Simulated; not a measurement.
# Cl₃H₃SiSn: a spread of methods and bases

Aim: run Cl₃H₃SiSn under a spread of inputs, and see what each costs and gives.

Program: an electronic-structure code, Gaussian basis. Level of theory: the settings change from run to run. These are calculated values, not measurements.

## 1. The geometry

The geometry comes from an earlier relaxation with PBE0-D4 in a triple-zeta def2 set; it is a stationary point, not always the lowest conformer. Sn takes a core potential in def2 sets; no spin-orbit term is included.

8 atoms, charge 0, spin multiplicity 1.

Atoms are counted from 1 here; the program's logs count them from 0.

Bond lengths: Cl1–Si2 2.046 Å, Si2–Cl3 2.046 Å, Si2–Cl4 2.046 Å, Si2–Sn5 2.561 Å, Sn5–H6 1.702 Å, Sn5–H7 1.703 Å, Sn5–H8 1.702 Å. Angles: Cl1–Si2–Cl3 107.8°, Cl1–Si2–Cl4 107.8°, Cl1–Si2–Sn5 111.1°, Cl3–Si2–Cl4 107.8°, Cl3–Si2–Sn5 111.0°, Cl4–Si2–Sn5 111.1°, Si2–Sn5–H6 108.7°, Si2–Sn5–H7 108.7°, Si2–Sn5–H8 108.8°, H6–Sn5–H7 110.2°, H6–Sn5–H8 110.2°, H7–Sn5–H8 110.2°.

## 2. revPBE0/def2-SVPD

This run has atoms shaken by 0.08 Å, D4 dispersion, high accuracy.

in.yaml reads:

```yaml
crystal:
  periodic: [false, false, false]
  atoms:
    - {symbol: Cl, position_ang: [-0.649734, -2.252650, 1.358540]}
    - {symbol: Si, position_ang: [0.630579, -1.017741, 0.207355]}
    - {symbol: Cl, position_ang: [2.330615, -0.793941, 1.081459]}
    - {symbol: Cl, position_ang: [0.884645, -1.941729, -1.585678]}
    - {symbol: Sn, position_ang: [-0.682492, 1.199119, -0.166173]}
    - {symbol: H, position_ang: [-1.000642, 2.097665, 1.227046]}
    - {symbol: H, position_ang: [0.494734, 2.161997, -1.204693]}
    - {symbol: H, position_ang: [-1.929880, 0.977443, -1.007392]}
basis:
  gaussian: {orbitals: def2-SVPD}
hamiltonian: {xc: {name: revPBE0}, dispersion: d4}
accuracy: high
output: {forces: true}
```

Run with:

```console
dft run in.yaml --threads 4 --pin off --events-out ev --progress --plain --max-ram 10444MiB
```

Output:

```text
Functional definition: revPBE0
  name "revPBE0"
  cite "Zhang & Yang, Phys. Rev. Lett. 80, 890 (1998) doi:10.1103/PhysRevLett.80.890"
  cite "Adamo & Barone, J. Chem. Phys. 110, 6158 (1999) doi:10.1063/1.478522"
  cite "Perdew, Burke & Ernzerhof, Phys. Rev. Lett. 77, 3865 (1996) doi:10.1103/PhysRevLett.77.3865"
  parameter a = 0.25
  parameter kappa = 1.245
  parameter beta = 0.06672455060314922
  exchange = (1 - a)*pbe_x(kappa = kappa, mu = beta*pi^2/3) + a*exact_x
  correlation = pbe_c(beta = beta)
3236 factors; integrals over basis functions are off by at most 3.5e-9 eV
mean field evaluation 1: about -51307.9651 eV, gradient 1.8e1 eV
mean field evaluation 2: about -51307.9179 eV, gradient 1.8e1 eV
mean field evaluation 4: about -51308.7779 eV, gradient 6.4e-1 eV
mean field evaluation 8: about -51308.9447 eV, gradient 6.6e-2 eV
mean field evaluation 16: about -51308.9447 eV, gradient 1.1e-5 eV
mean field -51308.94474048 eV, -1885.5689407608 hartree, gradient 5.6e-8 eV, S^2 0.000000; 0 other end points of the search recorded, 0 dependent functions left out
the calculation of the forces begins
reference -51308.94474488 eV, -1885.5689409224 hartree; 45, 45 occupied and 116, 116 virtual orbitals, 3236 factors
Total energy: -51309.69870252 eV, -1885.5966483548 hartree
Atom 0 at    -0.649734    -2.252650     1.358540 Å, force     0.456982     0.178643    -0.214919 eV/Å
Atom 1 at     0.630579    -1.017741     0.207355 Å, force    -3.863495     0.122923    -0.619084 eV/Å
Atom 2 at     2.330615    -0.793941     1.081459 Å, force     2.963834     0.280949     1.568955 eV/Å
Atom 3 at     0.884645    -1.941729    -1.585678 Å, force     0.151607    -0.382935    -0.636296 eV/Å
Atom 4 at    -0.682492     1.199119    -0.166173 Å, force     4.304728     1.049853     0.873781 eV/Å
Atom 5 at    -1.000642     2.097665     1.227046 Å, force    -0.000007     0.033434     0.309845 eV/Å
Atom 6 at     0.494734     2.161997    -1.204693 Å, force    -0.819051    -0.610241     0.768331 eV/Å
Atom 7 at    -1.929880     0.977443    -1.007392 Å, force    -3.194596    -0.672626    -2.050612 eV/Å
Dipole moment:    -0.060125     0.273784     0.012896 e Å
```

Wall time 21 s (4 threads of Intel Xeon at 2.50GHz, shared host); peak memory 0.99 GiB.

Largest force 4.516 eV/Å, dipole 1.35 D.

## 3. SVWN5/def2-TZVPD

Options: atoms shaken by 0.15 Å.

in.yaml reads:

```yaml
crystal:
  periodic: [false, false, false]
  atoms:
    - {symbol: Cl, position_ang: [-0.495298, -2.354311, 1.206747]}
    - {symbol: Si, position_ang: [0.413766, -0.815021, 0.230646]}
    - {symbol: Cl, position_ang: [2.227213, -0.820754, 1.325499]}
    - {symbol: Cl, position_ang: [1.122765, -2.134012, -1.636463]}
    - {symbol: Sn, position_ang: [-0.656077, 1.270509, -0.424828]}
    - {symbol: H, position_ang: [-1.013947, 1.946247, 1.016377]}
    - {symbol: H, position_ang: [0.377169, 2.110389, -1.536153]}
    - {symbol: H, position_ang: [-2.280744, 1.005355, -1.116518]}
basis:
  gaussian: {orbitals: def2-TZVPD}
hamiltonian: {xc: {name: SVWN5}}
```

Launched as before.

Output:

```text
Functional definition: SVWN5
  name "SVWN5"
  cite "Dirac, Proc. Camb. Phil. Soc. 26, 376 (1930) doi:10.1017/S0305004100016108"
  cite "Slater, Phys. Rev. 81, 385 (1951) doi:10.1103/PhysRev.81.385"
  cite "Vosko, Wilk & Nusair, Can. J. Phys. 58, 1200 (1980) doi:10.1139/p80-159"
  exchange = slater_x
  correlation = vwn5_c
1672 factors; their error is unknown
mean field evaluation 1: about -51167.0518 eV, gradient 2.6e1 eV
mean field evaluation 2: about -51165.7173 eV, gradient 3.7e1 eV
mean field evaluation 4: about -51168.7119 eV, gradient 3.8e0 eV
mean field evaluation 8: about -51168.7493 eV, gradient 1.1e-1 eV
mean field evaluation 16: about -51168.7315 eV, gradient 3.7e-5 eV
mean field -51168.73146484 eV, -1880.4161979210 hartree, gradient 3.8e-5 eV, S^2 0.000000; 0 other end points of the search recorded, 0 dependent functions left out
reference -51168.73154660 eV, -1880.4162009257 hartree; 45, 45 occupied and 219, 219 virtual orbitals, 1672 factors
Total energy: -51168.73154660 eV, -1880.4162009257 hartree
```

Wall time 3.7 s (4 threads of Intel Xeon at 2.50GHz, shared host).

## 4. revPBE0/def2-TZVPD

This run has a grid of angular degree 47.

in.yaml reads:

```yaml
crystal:
  periodic: [false, false, false]
  atoms:
    - {symbol: Cl, position_ang: [-0.671264, -2.250651, 1.384780]}
    - {symbol: Si, position_ang: [0.529739, -1.077475, 0.215320]}
    - {symbol: Cl, position_ang: [2.313611, -0.840287, 1.189164]}
    - {symbol: Cl, position_ang: [0.895280, -2.092320, -1.523401]}
    - {symbol: Sn, position_ang: [-0.568367, 1.188026, -0.255018]}
    - {symbol: H, position_ang: [-0.840681, 1.981900, 1.226221]}
    - {symbol: H, position_ang: [0.478585, 2.109107, -1.231788]}
    - {symbol: H, position_ang: [-2.044603, 0.924600, -1.061077]}
basis:
  gaussian: {orbitals: def2-TZVPD, final_grid: {core_spheres: 20, valence_spheres: 16, degree: 47}}
hamiltonian: {xc: {name: revPBE0}}
```

The command is unchanged.

Output:

```text
Functional definition: revPBE0
  name "revPBE0"
  cite "Zhang & Yang, Phys. Rev. Lett. 80, 890 (1998) doi:10.1103/PhysRevLett.80.890"
  cite "Adamo & Barone, J. Chem. Phys. 110, 6158 (1999) doi:10.1063/1.478522"
  cite "Perdew, Burke & Ernzerhof, Phys. Rev. Lett. 77, 3865 (1996) doi:10.1103/PhysRevLett.77.3865"
  parameter a = 0.25
  parameter kappa = 1.245
  parameter beta = 0.06672455060314922
  exchange = (1 - a)*pbe_x(kappa = kappa, mu = beta*pi^2/3) + a*exact_x
  correlation = pbe_c(beta = beta)
1861 factors; their error is unknown
mean field evaluation 1: about -51324.3230 eV, gradient 1.7e1 eV
mean field evaluation 2: about -51324.6352 eV, gradient 1.4e1 eV
mean field evaluation 4: about -51324.9958 eV, gradient 1.2e0 eV
mean field evaluation 8: about -51325.1591 eV, gradient 2.1e-1 eV
mean field evaluation 16: about -51325.1591 eV, gradient 2.2e-5 eV
mean field -51325.15913531 eV, -1886.1648087803 hartree, gradient 2.2e-5 eV, S^2 0.000000; 0 other end points of the search recorded, 0 dependent functions left out
reference -51325.15921383 eV, -1886.1648116659 hartree; 45, 45 occupied and 219, 219 virtual orbitals, 1861 factors
Total energy: -51325.15921383 eV, -1886.1648116659 hartree
```

It took 13 s on 4 threads of Intel Xeon at 2.50GHz, shared host; peak memory 0.94 GiB.

## 5. PBE0-DH/def2-SVPD

Options: multiplicity 3.

in.yaml: that of step 4 with these lines changed.

```diff
@@ -12,3 +12,5 @@
 basis:
-  gaussian: {orbitals: def2-TZVPD, final_grid: {core_spheres: 20, valence_spheres: 16, degree: 47}}
-hamiltonian: {xc: {name: revPBE0}}
+  gaussian: {orbitals: def2-SVPD}
+magnetization: {spin_polarized: true, initial_magnetization: 2}
+hamiltonian: {xc: {name: PBE0-DH}}
+output: {forces: true}
```

The command is unchanged.

Output:

```text
Functional definition: PBE0-DH
  name "PBE0-DH"
  cite "Brémond & Adamo, J. Chem. Phys. 135, 024106 (2011) doi:10.1063/1.3604569"
  cite "Perdew, Burke & Ernzerhof, Phys. Rev. Lett. 77, 3865 (1996) doi:10.1103/PhysRevLett.77.3865"
  parameter a = 1/2
  parameter c = 1/8
  exchange = (1 - a)*pbe_x + a*exact_x
  correlation = (1 - c)*pbe_c + c*(mp2_os + mp2_ss)
1628 factors; integrals over basis functions are off by at most 4.4e-4 eV
mean field evaluation 1: about -51285.4253 eV, gradient 1.3e1 eV
mean field evaluation 2: about -51285.4555 eV, gradient 1.3e1 eV
mean field evaluation 4: about -51286.5934 eV, gradient 1.7e0 eV
mean field evaluation 8: about -51286.6638 eV, gradient 4.1e-1 eV
mean field evaluation 16: about -51286.6764 eV, gradient 7.4e-3 eV
mean field evaluation 32: about -51286.6844 eV, gradient 1.2e-2 eV
mean field evaluation 64: about -51286.6803 eV, gradient 8.9e-2 eV
mean field evaluation 96: about -51286.6809 eV, gradient 8.9e-2 eV
mean field -51286.68484214 eV, -1884.7509045851 hartree, gradient 1.3e-6 eV, S^2 2.007750; 4 other end points of the search recorded, 0 dependent functions left out
24 core orbitals not correlated: weight in the atoms' cores, before any rotation towards them, 1.000 or more for the frozen orbitals, at most 0.000 for the correlated occupied ones
reference -51286.68487833 eV, -1884.7509059151 hartree; 22, 20 occupied and 115, 117 virtual orbitals, 1628 factors
second order -22.75871824 eV of doubles, -0.00000000 eV of singles
the calculation of the forces begins
Total energy: -51289.52971811 eV, -1884.8554518487 hartree
Atom 0 at    -0.671264    -2.250651     1.384780 Å, force    -1.114505    -0.826769     1.291407 eV/Å
Atom 1 at     0.529739    -1.077475     0.215320 Å, force     1.881361    -4.368352     0.824807 eV/Å
Atom 2 at     2.313611    -0.840287     1.189164 Å, force     0.178344     0.729045     0.086716 eV/Å
Atom 3 at     0.895280    -2.092320    -1.523401 Å, force     0.509292    -0.573800    -1.623556 eV/Å
Atom 4 at    -0.568367     1.188026    -0.255018 Å, force    -1.466023     4.920958    -0.604260 eV/Å
Atom 5 at    -0.840681     1.981900     1.226221 Å, force    -0.208574     0.229069     0.243757 eV/Å
Atom 6 at     0.478585     2.109107    -1.231788 Å, force     0.076158     0.299150    -0.290761 eV/Å
Atom 7 at    -2.044603     0.924600    -1.061077 Å, force     0.143948    -0.409302     0.071889 eV/Å
Dipole moment:     0.012349     0.010193     0.004392 e Å
```

Wall time 3.4 min (4 threads of Intel Xeon at 2.50GHz, shared host); peak memory 1.1 GiB.

Largest force 5.170 eV/Å, dipole 0.08 D, ⟨S²⟩ 2.008.

## 6. MP2/def2-SVPD

Set apart from the defaults: atoms shaken by 0.15 Å, high accuracy, the search for lower states set to off.

in.yaml reads:

```yaml
crystal:
  periodic: [false, false, false]
  atoms:
    - {symbol: Cl, position_ang: [-0.550472, -2.181921, 1.347569]}
    - {symbol: Si, position_ang: [0.712201, -0.997570, 0.199377]}
    - {symbol: Cl, position_ang: [2.429108, -0.492932, 1.106786]}
    - {symbol: Cl, position_ang: [0.766289, -2.056189, -1.305525]}
    - {symbol: Sn, position_ang: [-0.586625, 1.078032, -0.321937]}
    - {symbol: H, position_ang: [-0.682816, 1.801320, 1.216745]}
    - {symbol: H, position_ang: [0.651261, 2.203273, -1.072414]}
    - {symbol: H, position_ang: [-2.092626, 1.158281, -1.144166]}
basis:
  gaussian: {orbitals: def2-SVPD}
hamiltonian: {xc: {name: HF}}
correlation: {method: mp2}
accuracy: high
scf: {lower_state_search: off}
```

Launched as before.

Output:

```text
Functional definition: HF
  name "HF"
  cite "Fock, Z. Phys. 61, 126 (1930) doi:10.1007/BF01340294"
  parent pbe
  exchange = exact_x
  correlation = 0
these checks for a lower state are left out or cut short: stability, starts, cluster_reference, orbital_swaps, neighbouring_geometries, increment
3244 factors; integrals over basis functions are off by at most 3.6e-9 eV
mean field evaluation 1: about -51212.8174 eV, gradient 2.2e1 eV
mean field evaluation 2: about -51212.9622 eV, gradient 2.2e1 eV
mean field evaluation 4: about -51214.7246 eV, gradient 2.3e0 eV
mean field evaluation 8: about -51214.7576 eV, gradient 1.3e-1 eV
mean field evaluation 16: about -51214.7577 eV, gradient 1.5e-8 eV
mean field -51214.75766943 eV, -1882.1076297420 hartree, gradient 1.5e-8 eV, S^2 0.000000; 0 other end points of the search recorded, 0 dependent functions left out
24 core orbitals not correlated: weight in the atoms' cores, before any rotation towards them, 1.000 or more for the frozen orbitals, at most 0.000 for the correlated occupied ones
reference -51214.75766943 eV, -1882.1076297420 hartree; 21, 21 occupied and 116, 116 virtual orbitals, 3244 factors
second order -17.89937951 eV of doubles, -0.00000000 eV of singles
Total energy: -51232.65704894 eV, -1882.7654198064 hartree
Checks for a lower state left out: stability, starts, cluster_reference, orbital_swaps, neighbouring_geometries, increment
```

Wall time 9 s (4 threads of Intel Xeon at 2.50GHz, shared host); peak memory 0.83 GiB.

## 7. B97M-V/def2-SVPD

This run has charge -1, multiplicity 2, finite nuclei.

in.yaml reads:

```yaml
crystal:
  periodic: [false, false, false]
  atoms:
    - {symbol: Cl, position_ang: [-0.671264, -2.250651, 1.384780]}
    - {symbol: Si, position_ang: [0.529739, -1.077475, 0.215320]}
    - {symbol: Cl, position_ang: [2.313611, -0.840287, 1.189164]}
    - {symbol: Cl, position_ang: [0.895280, -2.092320, -1.523401]}
    - {symbol: Sn, position_ang: [-0.568367, 1.188026, -0.255018]}
    - {symbol: H, position_ang: [-0.840681, 1.981900, 1.226221]}
    - {symbol: H, position_ang: [0.478585, 2.109107, -1.231788]}
    - {symbol: H, position_ang: [-2.044603, 0.924600, -1.061077]}
basis:
  gaussian: {orbitals: def2-SVPD, nuclear_model: gaussian}
total_charge: -1
magnetization: {spin_polarized: true, initial_magnetization: 1}
hamiltonian: {xc: {name: B97M-V}}
output: {forces: true}
```

Same command.

Output:

```text
Functional definition: B97M-V
  name "B97M-V"
  cite "Mardirossian & Head-Gordon, J. Chem. Phys. 142, 074111 (2015) doi:10.1063/1.4907719"
  cite "Becke, J. Chem. Phys. 107, 8554 (1997) doi:10.1063/1.475007"
  cite "Vydrov & Van Voorhis, J. Chem. Phys. 133, 244103 (2010) doi:10.1063/1.3521275"
  # Of w^i u^j: cxij and so on, Table III.
  parameter cx00 = 1.000
  parameter cx01 = 1.308
  parameter cx02 = 1.901
  parameter cx10 = 0.416
  parameter cx11 = 3.070
  parameter css00 = 1.000
  parameter css02 = -1.855
  parameter css10 = -5.668
  parameter css32 = -20.497
  parameter css42 = -20.364
  parameter cos00 = 1.000
  parameter cos01 = 1.573
  parameter cos03 = -6.298
  parameter cos10 = 2.535
  parameter cos32 = -6.427
  parameter b = 6.0
  parameter c = 0.01
  gx(w, u) = cx00 + cx01*u + cx02*u^2 + (cx10 + cx11*u)*w
  gss(w, u) = css00 + css02*u^2 + css10*w + (css32*w^3 + css42*w^4)*u^2
  gos(w, u) = cos00 + cos01*u + cos03*u^3 + cos10*w + cos32*w^3*u^2
  exchange = spin_sum(e_x_unif_s*gx(b97_w, b97_u_x))
  correlation = spin_sum(e_c_pw_mod_same_spin*gss(b97_w, b97_u_same))
      + integral(e_c_pw_mod_opposite_spin*gos(b97_w_opposite, b97_u_opposite)) + vv10(b, c)
1601 factors; their error is unknown
mean field evaluation 1: about -51301.3058 eV, gradient 1.6e1 eV
mean field evaluation 2: about -51294.2213 eV, gradient 3.5e1 eV
mean field evaluation 4: about -51304.1014 eV, gradient 1.4e0 eV
mean field evaluation 8: about -51304.1293 eV, gradient 8.6e-2 eV
mean field evaluation 16: about -51304.0922 eV, gradient 5.1e-4 eV
mean field evaluation 32: about -51303.6001 eV, gradient 9.6e-2 eV
mean field -51304.09219705 eV, -1885.3906130790 hartree, gradient 2.5e-5 eV, S^2 0.750781; 6 other end points of the search recorded, 0 dependent functions left out
the calculation of the forces begins
reference -51304.09226838 eV, -1885.3906157002 hartree; 46, 45 occupied and 115, 116 virtual orbitals, 1601 factors
Total energy: -51304.09226838 eV, -1885.3906157002 hartree
Atom 0 at    -0.671264    -2.250651     1.384780 Å, force    -1.065317    -1.102807     1.066544 eV/Å
Atom 1 at     0.529739    -1.077475     0.215320 Å, force    -0.372785     0.765464    -0.158419 eV/Å
Atom 2 at     2.313611    -0.840287     1.189164 Å, force     1.628679     0.172532     0.885726 eV/Å
Atom 3 at     0.895280    -2.092320    -1.523401 Å, force     0.350957    -0.956849    -1.560536 eV/Å
Atom 4 at    -0.568367     1.188026    -0.255018 Å, force    -0.008432     0.019999    -0.004446 eV/Å
Atom 5 at    -0.840681     1.981900     1.226221 Å, force    -0.191837     0.478634     0.493673 eV/Å
Atom 6 at     0.478585     2.109107    -1.231788 Å, force     0.283747     0.525562    -0.392309 eV/Å
Atom 7 at    -2.044603     0.924600    -1.061077 Å, force    -0.625011     0.097464    -0.330234 eV/Å
Dipole moment:     0.021678    -0.044740     0.009257 e Å
```

Wall time 40 s (4 threads of Intel Xeon at 2.50GHz, shared host); peak memory 0.64 GiB.

Largest force 1.868 eV/Å, ⟨S²⟩ 0.751.

## 8. CCSD(T)/def2-SVPD

This run has unrestricted orbitals, 4 DIIS vectors.

in.yaml: that of step 7 with these lines changed.

```diff
@@ -12,6 +12,5 @@
 basis:
-  gaussian: {orbitals: def2-SVPD, nuclear_model: gaussian}
-total_charge: -1
-magnetization: {spin_polarized: true, initial_magnetization: 1}
-hamiltonian: {xc: {name: B97M-V}}
-output: {forces: true}
+  gaussian: {orbitals: def2-SVPD}
+magnetization: {spin_polarized: true, initial_magnetization: 0}
+hamiltonian: {xc: {name: HF}}
+correlation: {method: ccsd_t, diis_vectors: 4}
```

Same command.

Output:

```text
Functional definition: HF
  name "HF"
  cite "Fock, Z. Phys. 61, 126 (1930) doi:10.1007/BF01340294"
  parent pbe
  exchange = exact_x
  correlation = 0
1628 factors; integrals over basis functions are off by at most 4.4e-4 eV
mean field evaluation 1: about -51214.1692 eV, gradient 1.6e1 eV
mean field evaluation 2: about -51214.1899 eV, gradient 1.6e1 eV
mean field evaluation 4: about -51216.0824 eV, gradient 1.6e0 eV
mean field evaluation 8: about -51216.1145 eV, gradient 1.0e-1 eV
mean field evaluation 16: about -51216.0837 eV, gradient 3.0e-1 eV
mean field -51216.11461839 eV, -1882.1574966967 hartree, gradient 8.3e-6 eV, S^2 0.000000; 0 other end points of the search recorded, 0 dependent functions left out
24 core orbitals not correlated: weight in the atoms' cores, before any rotation towards them, 1.000 or more for the frozen orbitals, at most 0.000 for the correlated occupied ones
reference -51216.11461839 eV, -1882.1574966967 hartree; 21, 21 occupied and 116, 116 virtual orbitals, 1628 factors
second order -17.82521498 eV of doubles, -0.00000000 eV of singles
cycle   1  -18.93162145 eV  change    -1.1e0 eV  update   9.9e-2
cycle   2  -19.39020255 eV  change   -4.6e-1 eV  update   2.9e-2
cycle   3  -19.47323313 eV  change   -8.3e-2 eV  update   1.3e-2
cycle   4  -19.47010984 eV  change    3.1e-3 eV  update   3.1e-3
cycle   5  -19.46839120 eV  change    1.7e-3 eV  update   1.1e-3
cycle   6  -19.46788318 eV  change    5.1e-4 eV  update   3.1e-4
cycle   7  -19.46796991 eV  change   -8.7e-5 eV  update   1.1e-4
cycle   8  -19.46806382 eV  change   -9.4e-5 eV  update   3.5e-5
cycle   9  -19.46811316 eV  change   -4.9e-5 eV  update   1.2e-5
cycle  10  -19.46813164 eV  change   -1.8e-5 eV  update   4.8e-6
perturbative correction -0.60093452 eV, -0.0220839362 hartree
Total energy: -51236.18368455 eV, -1882.8950212747 hartree
```

Wall time 3.5 min (4 threads of Intel Xeon at 2.50GHz, shared host); peak memory 3.2 GiB.

⟨S²⟩ 0.000, T1 0.010.

[end of part 1 of 2]
